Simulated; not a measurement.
# ZrO2: structure and electronic properties, part 2 of 3

This session takes ZrO2 and sets out to relax cell and atoms and see whether it has a gap, which orbitals make up the states near it and how charge is shared.

DFT PBE, scalar-relativistic, plane waves, PAW. The steps go on from the part before.

### 3 Relaxing cell and atoms

Input file input.yaml:

```yaml
crystal:
  lattice:
    - [5.26, 0.0, 0.0]
    - [0.0, 5.068, 0.0]
    - [0.0, 0.0, 5.077]
  atoms:
    - { symbol: Zr, position: [0.97, 0.733, 0.75] }
    - { symbol: Zr, position: [0.03, 0.267, 0.25] }
    - { symbol: Zr, position: [0.47, 0.267, 0.75] }
    - { symbol: Zr, position: [0.53, 0.733, 0.25] }
    - { symbol: O, position: [0.639, 0.932, 0.894] }
    - { symbol: O, position: [0.361, 0.068, 0.394] }
    - { symbol: O, position: [0.139, 0.068, 0.894] }
    - { symbol: O, position: [0.861, 0.932, 0.394] }
    - { symbol: O, position: [0.771, 0.463, 0.0] }
    - { symbol: O, position: [0.229, 0.537, 0.5] }
    - { symbol: O, position: [0.271, 0.537, 0.0] }
    - { symbol: O, position: [0.729, 0.463, 0.5] }
basis:
  ecutwfc: 420
kpoints:
  mp_grid: { grid: [4, 6, 6] }
hamiltonian:
  xc: pbe
scf:
  occupations: { method: gaussian, width: 0.02 }
output:
  forces: true
  stress: true
  eigenvalues: true
  write_density: true
  write_potential: true
  elf: true
  volumetric_format: npy
relax:
  adjacent_minimum: "off"
  f_tol: 0.005
  max_steps: 80
  cell: { stress_tol: 0.05 }
```

Launch:

```sh
$ dft run input.yaml --threads 8 --pin off --max-ram 22528MiB --backend cpu --events-out ev --progress --plain --runs-dir out
```

The program printed:

```text
Warning: RAYON_NUM_THREADS=8 ignored (pool sized by the plan → 8); use --threads N
Engine: dft, x86_64-unknown-linux-gnu
Pseudopotentials: kind: paw
Pseudopotential: Zr, paw, valence charge 12, recommended cutoff 420 eV (normal), Zr.paw
Pseudopotential: O, paw, valence charge 6, recommended cutoff 420 eV (normal), O.paw
Functional definition: PBE
  parameter kappa = 0.804
  parameter beta = 0.06672455060314922
  exchange = pbe_x(kappa = kappa, mu = beta*pi^2/3)
  correlation = pbe_c(beta = beta)
Crystal: 12 atoms, lattice volume = 135.341 Å³
Basis set: ecut = 420 eV, 2629 PW (Γ), exchange–correlation on 72×72×72 points (8 copies of the dense FFT grid, shifted against one another)
Bands: 60, of which v1, the nominal top of the filled ones, is band 48 counted from 1 (47 counted from 0)
Symmetry: 4 space group operations
Space group: Pca21 (ITA 29), of the structure as read, at distance tolerance 5.1e-5 Å
k-points: 48 of 144 (time reversal used)
Non-local potential: Zr, projectors of the file, l = 0: 3, l = 1: 2, l = 2: 2, l = 3: 2
Non-local potential: O, projectors of the file, l = 0: 2, l = 1: 2, l = 2: 1
PAW form: soft (Blöchl's): semilocal exchange-correlation on the pseudo side does not see the compensation charge
PAW one-centre angular grid: Zr, 590 points (default); XC on 64 Gauss nodes
PAW one-centre angular grid: O, 110 points (default); XC on 64 Gauss nodes
Initial density: superposition of atomic densities (neutral atoms: chi_scale 0, normalization atom), corrected by the library's trained network
Initial wavefunctions: pseudopotential atomic-orbital guess
Functional: x = pbe(κ = 0.804, μ = 0.2195149727645171), c = pbe(β = 0.06672455060314922)
SCF iter   1: F=—  HF=-21295.764003 eV  |F-HF|=—  |Δ(HF+E_count)|=         —  Δρ=4.30e-3  dr2=2.09e-2  ethr=1.77e-3  ⟨swp⟩=5.4  Hψ=10732  notcnv=0  defer=1
preconditioner: auto → Resta (q_TF=auto, 2.577 Å⁻¹)  ε∞=4.2  [insulator: Δε(μ)=3.931 eV  Ē_g=16.701 eV  σ=0.020 eV  W_gap=1.00  n_scr=32 (ndim 8)  ℏωp=29.9 eV  f_vac=0.004  D(μ)=0.00/eV (n_scr^D=0)  ε∞_Penn≈4.2]
SCF iter   2: F=—  HF=-21295.760980 eV  |F-HF|=—  |Δ(HF+E_count)|=   3.02e-3  Δρ=2.24e-3  dr2=2.48e-3  ethr=2.18e-5  ⟨swp⟩=2.1  Hψ=5809  notcnv=0  defer=257
SCF iter   3: F=—  HF=-21295.761225 eV  |F-HF|=—  |Δ(HF+E_count)|=   2.45e-4  Δρ=1.07e-3  dr2=7.90e-4  ethr=2.58e-6  ⟨swp⟩=2.1  Hψ=3871  notcnv=0  defer=257
SCF iter   4: F=—  HF=-21295.761477 eV  |F-HF|=—  |Δ(HF+E_count)|=   2.52e-4  Δρ=4.79e-4  dr2=1.58e-4  ethr=8.23e-7  ⟨swp⟩=2.0  Hψ=4321  notcnv=0  defer=257
SCF iter   5: F=—  HF=-21295.761526 eV  |F-HF|=—  |Δ(HF+E_count)|=   4.94e-5  Δρ=1.02e-4  dr2=8.16e-6  ethr=1.65e-7  ⟨swp⟩=2.1  Hψ=3815  notcnv=0  defer=257
SCF iter   6: F=—  HF=-21295.761392 eV  |F-HF|=—  |Δ(HF+E_count)|=   1.34e-4  Δρ=2.12e-5  dr2=4.42e-7  ethr=8.50e-9  ⟨swp⟩=2.5  Hψ=4637  notcnv=0  defer=257
SCF iter   7: F=-21295.761392 eV  HF=-21295.761392 eV  |F-HF|=1.19e-8  |Δ(HF+E_count)|=   2.47e-8  Δρ=3.73e-6  dr2=8.85e-9  ethr=1.04e-10  ⟨swp⟩=14.0  Hψ=19613  notcnv=0
SCF 1 converged in 7 iterations: F = -21295.761392 eV  dr2 = 8.85e-9
relax step   1: F+E_penalty+E_count = -21295.76139190 eV  Δ(F+E_penalty+E_count) = +0.000e0 eV  max|allowed force component| = 1.909e-1 eV/Å  Δτ_max = 0.0000 Å  P = +6.179 GPa  Ω = 135.341 Å³  (7 SCF iters, dr2 threshold 1.00e-7 eV, accepted)
Crystal: 12 atoms, lattice volume = 139.586 Å³
Basis set: ecut = 420 eV, 2733 PW (Γ), exchange–correlation on 72×72×72 points (8 copies of the dense FFT grid, shifted against one another)
Initial density: handed on by an earlier stage of this run
Initial wavefunctions: those handed on with the density
iter 1 solved again at ethr=3.28e-5 eV; its pass at ethr=3.10e-3 eV (dr2=3.15e-2 eV) is discarded
SCF iter   1: F=—  HF=-21295.824153 eV  |F-HF|=—  |Δ(HF+E_count)|=         —  Δρ=5.36e-3  dr2=3.10e-2  ethr=3.28e-5  ⟨swp⟩=3.5  Hψ=12788  notcnv=0
preconditioner: auto → Resta (q_TF=auto, 2.563 Å⁻¹)  ε∞=4.2  [insulator: Δε(μ)=3.807 eV  Ē_g=16.499 eV  σ=0.020 eV  W_gap=1.00  n_scr=32 (ndim 8)  ℏωp=29.5 eV  f_vac=0.008  D(μ)=0.00/eV (n_scr^D=0)  ε∞_Penn≈4.2]
SCF iter   2: F=—  HF=-21295.817343 eV  |F-HF|=—  |Δ(HF+E_count)|=   6.81e-3  Δρ=1.90e-3  dr2=5.04e-3  ethr=3.23e-5  ⟨swp⟩=2.0  Hψ=4992  notcnv=0
SCF iter   3: F=—  HF=-21295.816701 eV  |F-HF|=—  |Δ(HF+E_count)|=   6.43e-4  Δρ=1.03e-3  dr2=1.60e-3  ethr=5.26e-6  ⟨swp⟩=2.1  Hψ=4089  notcnv=0
SCF iter   4: F=—  HF=-21295.816686 eV  |F-HF|=—  |Δ(HF+E_count)|=   1.40e-5  Δρ=2.12e-4  dr2=5.94e-5  ethr=1.67e-6  ⟨swp⟩=3.0  Hψ=5183  notcnv=0
SCF iter   5: F=—  HF=-21295.816640 eV  |F-HF|=—  |Δ(HF+E_count)|=   4.66e-5  Δρ=1.23e-4  dr2=1.83e-5  ethr=6.19e-8  ⟨swp⟩=2.0  Hψ=4237  notcnv=0
SCF iter   6: F=—  HF=-21295.816638 eV  |F-HF|=—  |Δ(HF+E_count)|=   1.53e-6  Δρ=3.95e-5  dr2=1.70e-6  ethr=1.90e-8  ⟨swp⟩=2.0  Hψ=4223  notcnv=0
SCF iter   7: F=-21295.816640 eV  HF=-21295.816640 eV  |F-HF|=1.10e-7  |Δ(HF+E_count)|=   1.29e-6  Δρ=8.19e-6  dr2=7.92e-8  ethr=1.25e-9  ⟨swp⟩=11.0  Hψ=20652  notcnv=0
SCF 2 converged in 7 iterations: F = -21295.816640 eV  dr2 = 7.92e-8
relax step   2: F+E_penalty+E_count = -21295.81663974 eV  Δ(F+E_penalty+E_count) = -5.525e-2 eV  max|allowed force component| = 8.653e-2 eV/Å  Δτ_max = 0.0192 Å  P = -1.344 GPa  Ω = 139.586 Å³  energy of the carried Pulay correction = -1.815e-2 eV  (7 SCF iters, dr2 threshold 1.20e-6 eV, accepted)
Crystal: 12 atoms, lattice volume = 138.971 Å³
Basis set: ecut = 420 eV, 2693 PW (Γ), exchange–correlation on 72×72×72 points (8 copies of the dense FFT grid, shifted against one another)
iter 1 solved again at ethr=9.43e-7 eV; its pass at ethr=3.10e-3 eV (dr2=9.05e-4 eV) is discarded
SCF iter   1: F=—  HF=-21295.825050 eV  |F-HF|=—  |Δ(HF+E_count)|=         —  Δρ=9.91e-4  dr2=8.48e-4  ethr=9.43e-7  ⟨swp⟩=2.7  Hψ=12778  notcnv=0
preconditioner: auto → Resta (q_TF=auto, 2.565 Å⁻¹)  ε∞=4.2  [insulator: Δε(μ)=3.836 eV  Ē_g=16.546 eV  σ=0.020 eV  W_gap=1.00  n_scr=32 (ndim 8)  ℏωp=29.5 eV  f_vac=0.003  D(μ)=0.00/eV (n_scr^D=0)  ε∞_Penn≈4.2]
SCF iter   2: F=—  HF=-21295.824792 eV  |F-HF|=—  |Δ(HF+E_count)|=   2.58e-4  Δρ=4.45e-4  dr2=1.94e-4  ethr=8.83e-7  ⟨swp⟩=2.0  Hψ=4347  notcnv=0
SCF iter   3: F=—  HF=-21295.824777 eV  |F-HF|=—  |Δ(HF+E_count)|=   1.48e-5  Δρ=2.19e-4  dr2=5.19e-5  ethr=2.02e-7  ⟨swp⟩=2.3  Hψ=4200  notcnv=0
SCF iter   4: F=—  HF=-21295.824778 eV  |F-HF|=—  |Δ(HF+E_count)|=   7.68e-7  Δρ=4.17e-5  dr2=2.22e-6  ethr=5.40e-8  ⟨swp⟩=2.0  Hψ=4308  notcnv=0
SCF iter   5: F=-21295.824779 eV  HF=-21295.824779 eV  |F-HF|=3.72e-7  |Δ(HF+E_count)|=   1.43e-6  Δρ=2.23e-5  dr2=5.81e-7  ethr=1.25e-9  ⟨swp⟩=11.5  Hψ=21230  notcnv=0
SCF 3 converged in 5 iterations: F = -21295.824779 eV  dr2 = 5.81e-7
relax step   3: F+E_penalty+E_count = -21295.82477878 eV  Δ(F+E_penalty+E_count) = -8.139e-3 eV  max|allowed force component| = 6.583e-2 eV/Å  Δτ_max = 0.0047 Å  P = -0.299 GPa  Ω = 138.971 Å³  energy of the carried Pulay correction = -1.556e-2 eV  (5 SCF iters, dr2 threshold 1.20e-6 eV, accepted)
[... 9 lines left out ...]
relax step   4: F+E_penalty+E_count = -21295.82430606 eV  Δ(F+E_penalty+E_count) = +4.727e-4 eV  max|allowed force component| = 7.184e-2 eV/Å  Δτ_max = 0.0175 Å  P = -0.174 GPa  Ω = 139.135 Å³  energy of the carried Pulay correction = -1.625e-2 eV  (5 SCF iters, dr2 threshold 8.76e-7 eV, accepted)
[... 11 lines left out ...]
relax step   5: F+E_penalty+E_count = -21295.82842910 eV  Δ(F+E_penalty+E_count) = -4.123e-3 eV  max|allowed force component| = 2.180e-2 eV/Å  Δτ_max = 0.0078 Å  P = +0.318 GPa  Ω = 138.792 Å³  energy of the carried Pulay correction = -1.480e-2 eV  (6 SCF iters, dr2 threshold 4.29e-7 eV, accepted)
[... 10 lines left out ...]
relax step   6: F+E_penalty+E_count = -21295.82805913 eV  Δ(F+E_penalty+E_count) = +3.700e-4 eV  max|allowed force component| = 7.657e-3 eV/Å  Δτ_max = 0.0037 Å  P = +0.005 GPa  Ω = 138.996 Å³  energy of the carried Pulay correction = -1.567e-2 eV  (5 SCF iters, dr2 threshold 6.40e-7 eV, accepted)
[... 9 lines left out ...]
relax step   7: F+E_penalty+E_count = -21295.82805456 eV  Δ(F+E_penalty+E_count) = +4.573e-6 eV  max|allowed force component| = 4.122e-3 eV/Å  Δτ_max = 0.0010 Å  P = +0.001 GPa  Ω = 139.002 Å³  energy of the carried Pulay correction = -1.569e-2 eV  (5 SCF iters, dr2 threshold 3.66e-9 eV, accepted)
[... 11 lines left out ...]
relax step   8: F+E_penalty+E_count = -21295.84684544 eV  Δ(F+E_penalty+E_count) = -1.879e-2 eV  max|allowed force component| = 4.777e-3 eV/Å  Δτ_max = 0.0000 Å  P = +0.227 GPa  Ω = 139.002 Å³  stress off target by 2.57e-1 GPa  SCF on the basis re-selected at this cell (its energy is not comparable with the rows above)  (7 SCF iters)
[... 10 lines left out ...]
relax step   9: F+E_penalty+E_count = -21295.84627932 eV  Δ(F+E_penalty+E_count) = +5.661e-4 eV  max|allowed force component| = 2.528e-3 eV/Å  Δτ_max = 0.0024 Å  P = +0.010 GPa  Ω = 139.171 Å³  energy of the carried Pulay correction = -7.063e-4 eV  (4 SCF iters, dr2 threshold 1.65e-7 eV, accepted)
iter 1 solved again at ethr=6.79e-9 eV; its pass at ethr=3.10e-3 eV (dr2=6.52e-6 eV) is discarded
SCF iter   1: F=—  HF=-21295.846941 eV  |F-HF|=—  |Δ(HF+E_count)|=         —  Δρ=5.00e-5  dr2=2.03e-7  ethr=6.79e-9  ⟨swp⟩=4.1  Hψ=20410  notcnv=0
SCF iter   2: F=—  HF=-21295.846807 eV  |F-HF|=—  |Δ(HF+E_count)|=   1.34e-4  Δρ=2.54e-5  dr2=6.91e-8  ethr=2.11e-10  ⟨swp⟩=2.0  Hψ=4992  notcnv=0
SCF iter   3: F=—  HF=-21295.846815 eV  |F-HF|=—  |Δ(HF+E_count)|=   7.71e-6  Δρ=7.43e-6  dr2=2.13e-8  ethr=7.20e-11  ⟨swp⟩=2.0  Hψ=4281  notcnv=0
SCF iter   4: F=—  HF=-21295.846815 eV  |F-HF|=—  |Δ(HF+E_count)|=   4.66e-7  Δρ=1.58e-6  dr2=1.21e-9  ethr=2.22e-11  ⟨swp⟩=2.0  Hψ=4123  notcnv=0
SCF iter   5: F=—  HF=-21295.846815 eV  |F-HF|=—  |Δ(HF+E_count)|=   2.21e-8  Δρ=4.04e-7  dr2=1.54e-10  ethr=1.26e-12  ⟨swp⟩=2.3  Hψ=4480  notcnv=0
SCF iter   6: F=-21295.846815 eV  HF=-21295.846815 eV  |F-HF|=3.64e-11  |Δ(HF+E_count)|=  7.46e-10  Δρ=2.98e-7  dr2=9.18e-11  ethr=1.00e-12  ⟨swp⟩=6.2  Hψ=13373  notcnv=0
SCF 10 converged in 6 iterations: F = -21295.846815 eV  dr2 = 9.18e-11
relax step  10: F+E_penalty+E_count = -21295.84681539 eV  Δ(F+E_penalty+E_count) = -5.361e-4 eV  max|allowed force component| = 2.408e-3 eV/Å  Δτ_max = 0.0000 Å  P = +0.014 GPa  Ω = 139.171 Å³  stress off target by 1.96e-2 GPa  SCF on the basis re-selected at this cell (its energy is not comparable with the rows above)  (6 SCF iters)
basis re-selected at this cell: Δ(F+E_penalty+E_count) = -5.361e-4 eV, ΔP = +0.004 GPa vs the last step (what re-selecting the basis moved, of the pressure what is left beyond the Pulay correction that the steps carried, after the strain that the cell walked since its last selection, with what the two solves' SCF thresholds leave and, on support functions, any second-order correction that the steps lacked; it is no measure of the basis error at this ecutwfc). This SCF's stress stands 1.96e-2 GPa from its target on what of the cell is left free (relax.cell.stress_tol is 5.00e-2 GPa) and its largest allowed force component is 2.41e-3 eV/Å (relax.f_tol is 5.00e-3 eV/Å): within both
SCF converged after 6 iterations
Free energy (F): -21295.846815 eV
Harris-Foulkes:  -21295.846815 eV  (|F-HF|=3.64e-11)
Internal energy: -21295.846815 eV  (E = F + TS)
E sigma→0 (E₀):  -21295.846815 eV
Fermi energy:    12.744361 eV
--- Per-component energies (eV) ---
  E_band       = -337.230792
  E_kinetic    = 2744.211554
  E_local      = -4820.628305  (includes V_loc(G=0)·N_el)
  E_nonlocal   = 685.653787
  E_hartree    = 1590.765942
  E_xc         = -1245.661527
  E_vxc        = -1528.268463  (∫ρ·V_xc dr)
  E_paw        = -13075.282271  (= ΣΔE_a)
  E_vpaw       = -599.750920  (= ΣTr[D̂ρ^β])
  E_aug_tail   = 0.019832  (compensation charges beyond the density's cutoff)
  E_ewald      = -7174.925828
  E_smearing   = -0.000000  (= −TS)
  E_closure    = 0.000000  (closes the sum)
  Σ components = -21295.846815   (vs F -21295.846815, Δ=0.00e0)
--- Forces (eV/Å), atoms counted from 1 ---
  atom   1  Zr     0.00060832    -0.00240831    -0.00043478
  atom   2  Zr    -0.00060832     0.00240831    -0.00043478
  atom   3  Zr     0.00060832     0.00240831    -0.00043478
  atom   4  Zr    -0.00060832    -0.00240831    -0.00043478
  atom   5  O      0.00052252    -0.00026645     0.00057252
  atom   6  O     -0.00052252     0.00026645     0.00057252
  atom   7  O      0.00052252     0.00026645     0.00057252
  atom   8  O     -0.00052252    -0.00026645     0.00057252
  atom   9  O      0.00040564     0.00047330    -0.00013713
  atom  10  O     -0.00040564    -0.00047330    -0.00013713
  atom  11  O      0.00040564    -0.00047330    -0.00013713
  atom  12  O     -0.00040564     0.00047330    -0.00013713
  max |Σ_I F_I| component: 2.44e-6 eV/Å
--- Stress (GPa, compression-positive) ---
        0.010767       0.000000       0.000000
        0.000000       0.019576       0.000000
        0.000000       0.000000       0.012975
  P = ⅓ Tr σ = 0.0144 GPa (0.144 kbar)
--- Band table (eV; the first three rows and the last of 48) ---
  k-point 0: bands = ["-36.8697", "-36.8168", "-36.8150", "-36.8117", "-15.4050", "-15.4023", "-15.3741", "-15.0244", "-14.9537", "-14.9191", "-14.9156", "-14.8881", "-14.8714", "-14.7591", "-14.7411", "-14.7324", "-6.7982", "-5.7101", "-5.5831", "-5.5571", "-4.9103", "-4.9043", "-4.8840", "-4.6830", "5.7689", "5.8749", "5.9993", "6.3339", "6.5379", "6.5908", "7.8702", "7.8902", "8.0168", "8.0777", "8.4259", "8.5862", "8.8274", "8.9102", "9.0088", "9.3489", "9.3770", "9.6479", "9.7499", "9.8972", "10.0563", "10.5601", "10.6929", "10.8143", "15.1712", "15.1770", "15.4101", "15.6529", "15.6621", "15.9456", "16.1564", "16.4232", "16.6409", "16.9744", "17.0139", "17.0610"]
  k-point 1: bands = ["-36.8659", "-36.8167", "-36.8156", "-36.8151", "-15.3735", "-15.3698", "-15.3556", "-15.0522", "-14.9463", "-14.9456", "-14.9318", "-14.8871", "-14.8513", "-14.7735", "-14.7698", "-14.7509", "-6.6836", "-5.6976", "-5.5666", "-5.5627", "-4.9980", "-4.8976", "-4.8825", "-4.7297", "5.8913", "5.9106", "6.0724", "6.3964", "6.5952", "6.8726", "7.6941", "7.7704", "7.8984", "8.0706", "8.2590", "8.6402", "8.6712", "8.8511", "8.9343", "9.4091", "9.4812", "9.6029", "9.8370", "9.8899", "9.9306", "10.5126", "10.6541", "10.7480", "15.0109", "15.1795", "15.4003", "15.5952", "15.7905", "16.0148", "16.1485", "16.1877", "16.7762", "17.1279", "17.1468", "17.2019"]
  k-point 2: bands = ["-36.8553", "-36.8262", "-36.8163", "-36.8154", "-15.3026", "-15.2960", "-15.2754", "-15.1308", "-15.0252", "-14.9387", "-14.9258", "-14.9216", "-14.8371", "-14.8233", "-14.7972", "-14.7753", "-6.3746", "-5.6657", "-5.6288", "-5.5917", "-5.1130", "-4.8853", "-4.8793", "-4.8564", "5.9335", "6.1763", "6.5628", "6.5816", "6.8203", "7.2651", "7.2971", "7.3339", "7.5903", "8.0526", "8.2272", "8.3911", "8.6886", "8.7961", "8.9776", "9.0349", "9.1198", "9.4731", "9.8778", "9.9847", "10.2388", "10.4915", "10.5822", "10.6287", "14.8102", "15.1050", "15.2234", "15.4562", "16.0119", "16.1075", "16.1409", "16.1906", "17.0308", "17.1968", "17.2439", "17.2789"]
  k-point 47: bands = ["-36.8282", "-36.8282", "-36.8282", "-36.8282", "-15.3765", "-15.3765", "-15.3765", "-15.3765", "-14.8390", "-14.8390", "-14.8390", "-14.8390", "-14.7908", "-14.7908", "-14.7908", "-14.7908", "-5.9427", "-5.9427", "-5.9427", "-5.9427", "-4.8123", "-4.8123", "-4.8123", "-4.8123", "6.8568", "6.8568", "6.8568", "6.8568", "7.0639", "7.0639", "7.0639", "7.0639", "8.1962", "8.1962", "8.1962", "8.1962", "8.8144", "8.8144", "8.8144", "8.8144", "9.4138", "9.4138", "9.4138", "9.4138", "9.9991", "9.9991", "9.9991", "9.9991", "14.8703", "14.8703", "14.8703", "14.8703", "15.8317", "15.8317", "15.8317", "15.8317", "16.7584", "16.7584", "16.7584", "16.7584"]
--- Relaxed structure (8 steps of the walk, 8 accepted, 2 SCFs on fresh bases) ---
  F+E_penalty+E_count = -21295.84681539 eV   max|allowed force component| = 2.408e-3 eV/Å   (the final SCF, on the basis selected at the relaxed cell)
  cell:  # Å, volume = 139.1712 Å³
    - [5.323807439830701, 0.0, 0.0]
    - [0.0, 5.097899056038696, 0.0]
    - [0.0, 0.0, 5.127854758784915]
  atoms:
    - { symbol: Zr, position: [0.969371805888649, 0.7342335450236677, 0.7501259482371115] }
    - { symbol: Zr, position: [0.030628194111351086, 0.26576645497633233, 0.25012594823711176] }
    - { symbol: Zr, position: [0.46937180588864885, 0.26576645497633233, 0.7501259482371115] }
    - { symbol: Zr, position: [0.5306281941113511, 0.7342335450236677, 0.25012594823711176] }
    - { symbol: O, position: [0.6354842073122319, 0.9349096411550182, 0.8953263699547607] }
    - { symbol: O, position: [0.364515792687768, 0.06509035884498185, 0.3953263699547604] }
    - { symbol: O, position: [0.13548420731223196, 0.06509035884498185, 0.8953263699547607] }
    - { symbol: O, position: [0.8645157926877681, 0.9349096411550182, 0.3953263699547604] }
    - { symbol: O, position: [0.7739613019298814, 0.46536074080918877, -0.0014523181918720915] }
    - { symbol: O, position: [0.22603869807011842, 0.5346392591908111, 0.49854768180812775] }
    - { symbol: O, position: [0.27396130192988155, 0.5346392591908111, -0.0014523181918720915] }
    - { symbol: O, position: [0.7260386980701184, 0.46536074080918877, 0.49854768180812775] }
```

Wall time 65 s (8 threads of an x86-64 CPU, shared host); peak memory 1 GiB.

The steps of the relaxation:

```csv
step,E - E(step 1) (eV/cell),largest force component (eV/Å),pressure (GPa),volume (Å³)
1,0.0000,0.1909,6.18,135.34
2,-0.0552,0.0865,-1.34,139.59
3,-0.0634,0.0658,-0.30,138.97
4,-0.0629,0.0718,-0.17,139.13
5,-0.0670,0.0218,0.32,138.79
6,-0.0667,0.0077,0.01,139.00
7,-0.0667,0.0041,0.00,139.00
8,-0.0855,0.0048,0.23,139.00
9,-0.0849,0.0025,0.01,139.17
10,-0.0854,0.0024,0.01,139.17
```

Step 1 is the start. Steps 8, 10 each repeat the geometry before them on a plane-wave basis chosen anew, so the energy can jump there without any move.

|  | before | after | change |
| --- | --- | --- | --- |
| a (Å) | 5.260 | 5.324 | +1.2 % |
| b (Å) | 5.068 | 5.098 | +0.6 % |
| c (Å) | 5.077 | 5.128 | +1.0 % |
| volume (Å³/atom) | 11.28 | 11.60 | +2.8 % |
| shortest distance (Å) | 2.051 | 2.045 | -0.3 % |
| space group (0.01 Å) | Pca2_1 | Pca2_1 | same |

Forces and stress were held to the start's 4 operations: a distortion of lower symmetry was not tested.

Density in a lattice plane of the grid's cell (edges 5.32 and 5.13 Å, at 0.065 of the third edge), which holds O.

Ten even steps from '0' (0.06 e/Å³) to '9' (7.17 e/Å³):
```
125764100000001110000000
137995200000011211000000
136874200000011111000000
013432100000001100000000
001110000000000000000000
000000000000000000000000
000000000000000000000000
000000000000000000000000
000000001100000000000000
000000013321000000000000
000000147753100000001110
000000269974100000011211
000000247863100000011111
000000123431000000000110
000000001110000000000000
000000000000000000000000
000000000000000000000000
000000000000000000000000
000110000000000000000000
012321000000000000000000
```
Columns run along the first of these edges and rows up along the second, over one cell in 24 and 20 even steps from the bottom left corner. Atoms in the plane (fractional): O at (0.36, 0.40), O at (0.14, 0.90).

ELF in the same plane.

Ten even steps from '0' (0.03) to '9' (0.82):
```
998779983002479999741026
997458983001479999841027
998679972001357999741026
899999951012235788631015
689998620012223455420003
246654200012211122100001
001110000001000000000000
000000234332100000012321
200013688876410001356664
410036999999741002578887
410148997789962004799997
410148985479962014899997
310037997689962014799975
221015899999851003688753
221002689998630001455432
221000245664210000112111
110000001111000000000000
123343200000012321000000
467887631000246665310001
899999962001478887520014
```
Columns run along the first of these edges and rows up along the second, over one cell in 24 and 20 even steps from the bottom left corner. Atoms in the plane (fractional): O at (0.36, 0.40), O at (0.14, 0.90).

Both are smooth fields of the valence electrons: close to the nuclei they are not physical.

Outside the cores ELF peaks at 0.84 in the shell around O, 0.6 Å from O.

(Continued in part 3 of 3.)
